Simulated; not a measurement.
# Cu: energy over volume and cell shape

A grid of calculations on Cu (Fm-3m, No. 225; 1 atom in the cell), to see where the energy is lowest and how it rises around there.

Program: an electronic-structure code. Level of theory: DFT PBEsol, scalar-relativistic, plane waves, PAW. These are calculated values, not measurements.

### Step 1. Starting point

Symmetry: Fm-3m, No. 225, cubic system. Conventional cell: a = 3.563 Å, b = 3.563 Å, c = 3.563 Å, α = 90.00°, β = 90.00°, γ = 90.00°. Around Cu (site symmetry m-3m) lie 12 Cu at 2.52 Å.

As a file:

```cif
data_structure
_symmetry_space_group_name_H-M 'P 1'
_symmetry_Int_Tables_number 1
_cell_length_a 2.5196
_cell_length_b 2.5196
_cell_length_c 2.5196
_cell_angle_alpha 60.000
_cell_angle_beta 60.000
_cell_angle_gamma 60.000
_cell_volume 11.31
loop_
_atom_site_label
_atom_site_type_symbol
_atom_site_fract_x
_atom_site_fract_y
_atom_site_fract_z
_atom_site_occupancy
Cu1 Cu 0.00000 0.00000 0.00000 1
```

It is the result of an earlier relaxation at this level (volume 11.31 Å³/atom; gap on the mesh: none (metal)).

### Step 2. Reference run

input.yaml reads:

```yaml
crystal:
  lattice:
    - [0.0, 1.7816422171, 1.7816422171]
    - [1.7816422171, 0.0, 1.7816422171]
    - [1.7816422171, 1.7816422171, 0.0]
  atoms:
    - { symbol: Cu, position: [0.0, 0.0, 0.0] }
basis:
  ecutwfc: 520.0
kpoints:
  mp_grid: { grid: [24, 24, 24] }
hamiltonian:
  xc: pbesol
  pseudopotentials: { kind: paw, paw: { folder: soft_1 } }
scf:
  occupations: { method: gaussian, width: 0.15 }
output:
  forces: true
  stress: true
  eigenvalues: true
  write_density: true
  write_potential: true
  elf: true
  volumetric_format: npy
```

The run is started by

```
$ dft run input.yaml --threads 1 --pin off --max-ram 2048MiB --backend cpu --events-out ev --progress --plain --runs-dir out
```

The log of the run, cut to the lines that bear on the results:

```text
Warning: <dir> the record states the generating functional pbe (its physics header spells it `PBE`), which answers neither for hamiltonian.xc's functional nor for the pbesol family's — results may be inconsistent (PPs are generated against a specific XC)
Warning: RAYON_NUM_THREADS=1 ignored (pool sized by the plan → 1); use --threads N
[...]
Pseudopotentials: kind: paw
Pseudopotential: Cu, paw, valence charge 19, recommended cutoff 420 eV (normal), <dir>
Functional definition: PBEsol
[...]
Crystal: 1 atoms, lattice volume = 11.311 Å³
Basis set: ecut = 520 eV, 307 PW (Γ), exchange–correlation on 40×40×40 points (8 copies of the dense FFT grid, shifted against one another)
Bands: 14, of which v1, the nominal top of the filled ones, is band 10 counted from 1 (9 counted from 0)
Symmetry: 48 space group operations
Space group: Fm-3m (ITA 225), of the structure as read, at distance tolerance 2.2e-5 Å
k-points: 413 of 13824
[...]
SCF iter   1: F=—  HF=-6589.889679 eV  |F-HF|=—  |Δ(HF+E_count)|=         —  Δρ=2.99e-1  dr2=5.93e0  ethr=3.10e-3  ⟨swp⟩=5.1  Hψ=29904  notcnv=0
[...]
SCF iter   7: F=-6588.784505 eV  HF=-6588.784505 eV  |F-HF|=9.00e-11  |Δ(HF+E_count)|=   3.07e-8  Δρ=7.98e-7  dr2=3.82e-11  ethr=5.26e-10  ⟨swp⟩=5.0  Hψ=30638  notcnv=0
[...]
SCF converged after 7 iterations
Free energy (F): -6588.784505 eV
[...]
E sigma→0 (E₀):  -6588.783019 eV
Entropy (-TS):   -0.002971 eV (-2.971 meV/atom)
Fermi energy:    17.102212 eV
[...]
--- Forces (eV/Å), atoms counted from 1 ---
  atom   1  Cu    -0.00000000     0.00000000    -0.00000000
[...]
--- Stress (GPa, compression-positive) ---
        0.023886       0.000000       0.000000
        0.000000       0.023886       0.000000
       -0.000000      -0.000000       0.023886
  P = ⅓ Tr σ = 0.0239 GPa (0.239 kbar)
--- Band table (eV; the first three rows and the last of 413) ---
  k-point 0: bands = ["-95.2714", "-52.7230", "-52.7230", "-52.7230", "7.3205", "13.9497", "13.9497", "13.9497", "14.8512", "14.8512", "40.0370", "42.8969", "42.8969", "42.8969"]
[...]
```

Run time: 13 s. Hardware: 1 thread of Arm Neoverse N1, shared host; peak memory 0.35 GiB.

The maps below are laid out on this run's own conventional cell (a, b, c = 3.563, 3.563, 3.563 Å).

Density in a lattice plane of the grid's cell (edges 3.56 and 3.56 Å, at 0.000 of the third edge), which holds Cu.

Values in e/Å³, 12 rows by 12 columns:
```
34.10 15.96  2.40  0.54  0.23  0.19  0.17  0.19  0.24  0.54  2.38 16.07
 3.82  2.40  0.78  0.35  0.25  0.23  0.24  0.24  0.25  0.35  0.75  2.38
 0.70  0.54  0.35  0.30  0.35  0.54  0.70  0.54  0.35  0.30  0.35  0.54
 0.24  0.23  0.25  0.35  0.78  2.40  3.82  2.38  0.75  0.35  0.25  0.24
 0.17  0.19  0.23  0.54  2.40 15.96 34.10 16.07  2.38  0.54  0.24  0.19
 0.16  0.17  0.24  0.70  3.82 34.10 79.50 34.10  3.82  0.70  0.24  0.17
 0.17  0.19  0.24  0.54  2.38 16.07 34.10 15.96  2.40  0.54  0.23  0.19
 0.24  0.24  0.25  0.35  0.75  2.38  3.82  2.40  0.78  0.35  0.25  0.23
 0.70  0.54  0.35  0.30  0.35  0.54  0.70  0.54  0.35  0.30  0.35  0.54
 3.82  2.38  0.75  0.35  0.25  0.24  0.24  0.23  0.25  0.35  0.78  2.40
34.10 16.07  2.38  0.54  0.24  0.19  0.17  0.19  0.23  0.54  2.40 15.96
79.50 34.10  3.82  0.70  0.24  0.17  0.16  0.17  0.24  0.70  3.82 34.10
```
Columns run along the first of these edges and rows up along the second, over one cell in 12 and 12 even steps from the bottom left corner. Atoms in the plane (fractional): Cu at (0.00, 0.00), Cu at (0.50, 0.50).

ELF in the same plane.

Ten even steps from '0' (0.15) to '9' (0.88):
```
753000000111111100000035
321000000111111100000012
000000001100000110000000
000000000000000000000000
000000000000000000000000
000000000000000000000000
000110000000000000001100
111100000012321000000111
111100000035753000000111
111100000148984100000111
111100000035753000000111
111100000012321000000111
000110000000000000001100
000000000000000000000000
000000000000000000000000
000000000000000000000000
000000001100000110000000
321000000111111100000012
753000000111111100000035
984100000111111100000148
```
Columns run along the first of these edges and rows up along the second, over one cell in 24 and 20 even steps from the bottom left corner. Atoms in the plane (fractional): Cu at (0.00, 0.00), Cu at (0.50, 0.50).

Both are smooth fields of the valence electrons: close to the nuclei they are not physical.

### Step 3. Plan of the scan

The energy is mapped over volume and the cell's shape.

First coordinate, volume per atom: 5 values from 9.50 to 13.12 Å³. Second coordinate, c/a of the conventional cell: 7 values from 0.598 to 1.109.

Nothing else is relaxed (symmetry fixes all fractional coordinates). Energies count from the relaxed crystal. Points are written as (first, second).

Below, 7 of the grid's runs; all are launched alike.

### Step 4. The run at (9.50 Å³, 0.902)

input.yaml reads:

```yaml
crystal:
  lattice:
    - [0.0, 1.7397179051, 1.569573494]
    - [1.7397179051, 0.0, 1.569573494]
    - [1.7397179051, 1.7397179051, 0.0]
  atoms:
    - { symbol: Cu, position: [0.0, 0.0, 0.0] }
basis:
  ecutwfc: 520.0
kpoints:
  mp_grid: { grid: [24, 24, 24] }
hamiltonian:
  xc: pbesol
  pseudopotentials: { kind: paw, paw: { folder: soft_1 } }
scf:
  occupations: { method: gaussian, width: 0.15 }
output:
  forces: true
  stress: true
  eigenvalues: true
```

The run is started by

```
$ dft run input.yaml --threads 1 --pin off --max-ram 2048MiB --backend cpu --events-out ev --progress --plain --runs-dir out
```

The log of the run, cut to the lines that bear on the results:

```text
Warning: <dir> the record states the generating functional pbe (its physics header spells it `PBE`), which answers neither for hamiltonian.xc's functional nor for the pbesol family's — results may be inconsistent (PPs are generated against a specific XC)
Warning: RAYON_NUM_THREADS=1 ignored (pool sized by the plan → 1); use --threads N
[...]
[... 3 set-up lines as earlier in the session ...]
[...]
Crystal: 1 atoms, lattice volume = 9.501 Å³
Basis set: ecut = 520 eV, 273 PW (Γ), exchange–correlation on 36×36×40 points (8 copies of the dense FFT grid, shifted against one another)
Bands: 14, of which v1, the nominal top of the filled ones, is band 10 counted from 1 (9 counted from 0)
Symmetry: 16 space group operations
Space group: I4/mmm (ITA 139), of the structure as read, at distance tolerance 2.1e-5 Å
k-points: 1063 of 13824
[...]
SCF iter   1: F=—  HF=-6589.669496 eV  |F-HF|=—  |Δ(HF+E_count)|=         —  Δρ=3.15e-1  dr2=5.36e0  ethr=3.10e-3  ⟨swp⟩=5.0  Hψ=80850  notcnv=0
[...]
SCF iter   9: F=-6588.553780 eV  HF=-6588.553780 eV  |F-HF|=1.26e-10  |Δ(HF+E_count)|=   8.52e-9  Δρ=2.29e-6  dr2=2.71e-10  ethr=3.26e-10  ⟨swp⟩=2.1  Hψ=43894  notcnv=0
[...]
SCF converged after 9 iterations
Free energy (F): -6588.553780 eV
[...]
E sigma→0 (E₀):  -6588.552020 eV
Entropy (-TS):   -0.003521 eV (-3.521 meV/atom)
Fermi energy:    21.361023 eV
[...]
--- Forces (eV/Å), atoms counted from 1 ---
  atom   1  Cu     0.00000000    -0.00000000     0.00000000
[...]
--- Stress (GPa, compression-positive) ---
       43.545562      -0.000000       0.000000
       -0.000000      43.545562       0.000000
        0.000000       0.000000      49.710465
  P = ⅓ Tr σ = 45.6005 GPa (456.005 kbar)
--- Band table (eV; the first three rows and the last of 1063) ---
  k-point 0: bands = ["-91.5748", "-48.9628", "-48.9628", "-48.9547", "10.0542", "17.3288", "17.3288", "17.9487", "18.3164", "18.9564", "45.8506", "49.5036", "49.5036", "50.8494"]
[...]
```

Run time: 26 s. Hardware: 1 thread of Arm Neoverse N1, shared host; peak memory 0.45 GiB.

Energy on the map's scale: 231 meV/atom.

### Step 5. Point (9.50 Å³, 0.598)

input.yaml: that of step 4 with these lines changed.

```diff
@@ -2,5 +2,5 @@
   lattice:
-    - [0.0, 1.7397179051, 1.569573494]
-    - [1.7397179051, 0.0, 1.569573494]
-    - [1.7397179051, 1.7397179051, 0.0]
+    - [0.0, 1.9957658079, 1.1926696468]
+    - [1.9957658079, 0.0, 1.1926696468]
+    - [1.9957658079, 1.9957658079, 0.0]
   atoms:
@@ -20 +20,5 @@
   eigenvalues: true
+  write_density: true
+  write_potential: true
+  elf: true
+  volumetric_format: npy
```

The run is started by

```
$ dft run input.yaml --threads 1 --pin off --max-ram 2048MiB --backend cpu --events-out ev --progress --plain --runs-dir out
```

The log of the run, cut to the lines that bear on the results:

```text
[...]
SCF converged after 8 iterations
Free energy (F): -6588.495471 eV
[...]
E sigma→0 (E₀):  -6588.493751 eV
Entropy (-TS):   -0.003438 eV (-3.438 meV/atom)
Fermi energy:    21.354116 eV
[...]
--- Forces (eV/Å), atoms counted from 1 ---
  atom   1  Cu     0.00000000    -0.00000000     0.00000000
[...]
--- Stress (GPa, compression-positive) ---
       42.993692      -0.000000       0.000000
       -0.000000      42.993692       0.000000
        0.000000       0.000000      57.478827
  P = ⅓ Tr σ = 47.8221 GPa (478.221 kbar)
--- Band table (eV; the first three rows and the last of 1063) ---
  k-point 0: bands = ["-91.5899", "-48.9805", "-48.9650", "-48.9650", "10.0599", "16.8409", "17.8473", "17.8473", "18.0862", "19.1891", "46.1375", "46.1375", "51.0814", "51.7499"]
[...]
```

Run time: 31 s. Hardware: 1 thread of Arm Neoverse N1, shared host; peak memory 0.44 GiB.


Density in a lattice plane of the grid's cell (edges 2.82 and 2.39 Å, at 0.000 of the third edge), which holds Cu.

Ten even steps from '0' (0.24 e/Å³) to '9' (79.50 e/Å³):
```
754210000000000000001245
432100000000000000000123
111000000000000000000011
000000000000000000000000
000000000000000000000000
000000000000000000000000
000000000000000000000000
000000000000000000000000
000000000000000000000000
000000000000000000000000
000000000000000000000000
000000000000000000000000
111000000000000000000011
432100000000000000000123
754210000000000000001245
975310000000000000001357
```
Columns run along the first of these edges and rows up along the second, over one cell in 24 and 16 even steps from the bottom left corner. Atoms in the plane (fractional): Cu at (0.00, 0.00).

ELF in the same plane.

Ten even steps from ' ' (0.14) to '@' (0.89):
```
%%**==::              ......              ::==**
==--::..            ..........            ..::--
....                ..........                ..
                  ..............                
              ......................            
          ..............................        
    ..........................................  
............::::::..............::::::..........
    ..........................................  
          ..............................        
              ......................            
                  ..............                
....                ..........                ..
==--::..            ..........            ..::--
%%**==::              ......              ::==**
@@%%**--..            ......            ..--**%%
```
Columns run along the first of these edges and rows up along the second, over one cell in 24 and 16 even steps from the bottom left corner. Atoms in the plane (fractional): Cu at (0.00, 0.00).

Both are smooth fields of the valence electrons: close to the nuclei they are not physical.

On the map this point reads 289 meV/atom.

[end of part 1 of 2]
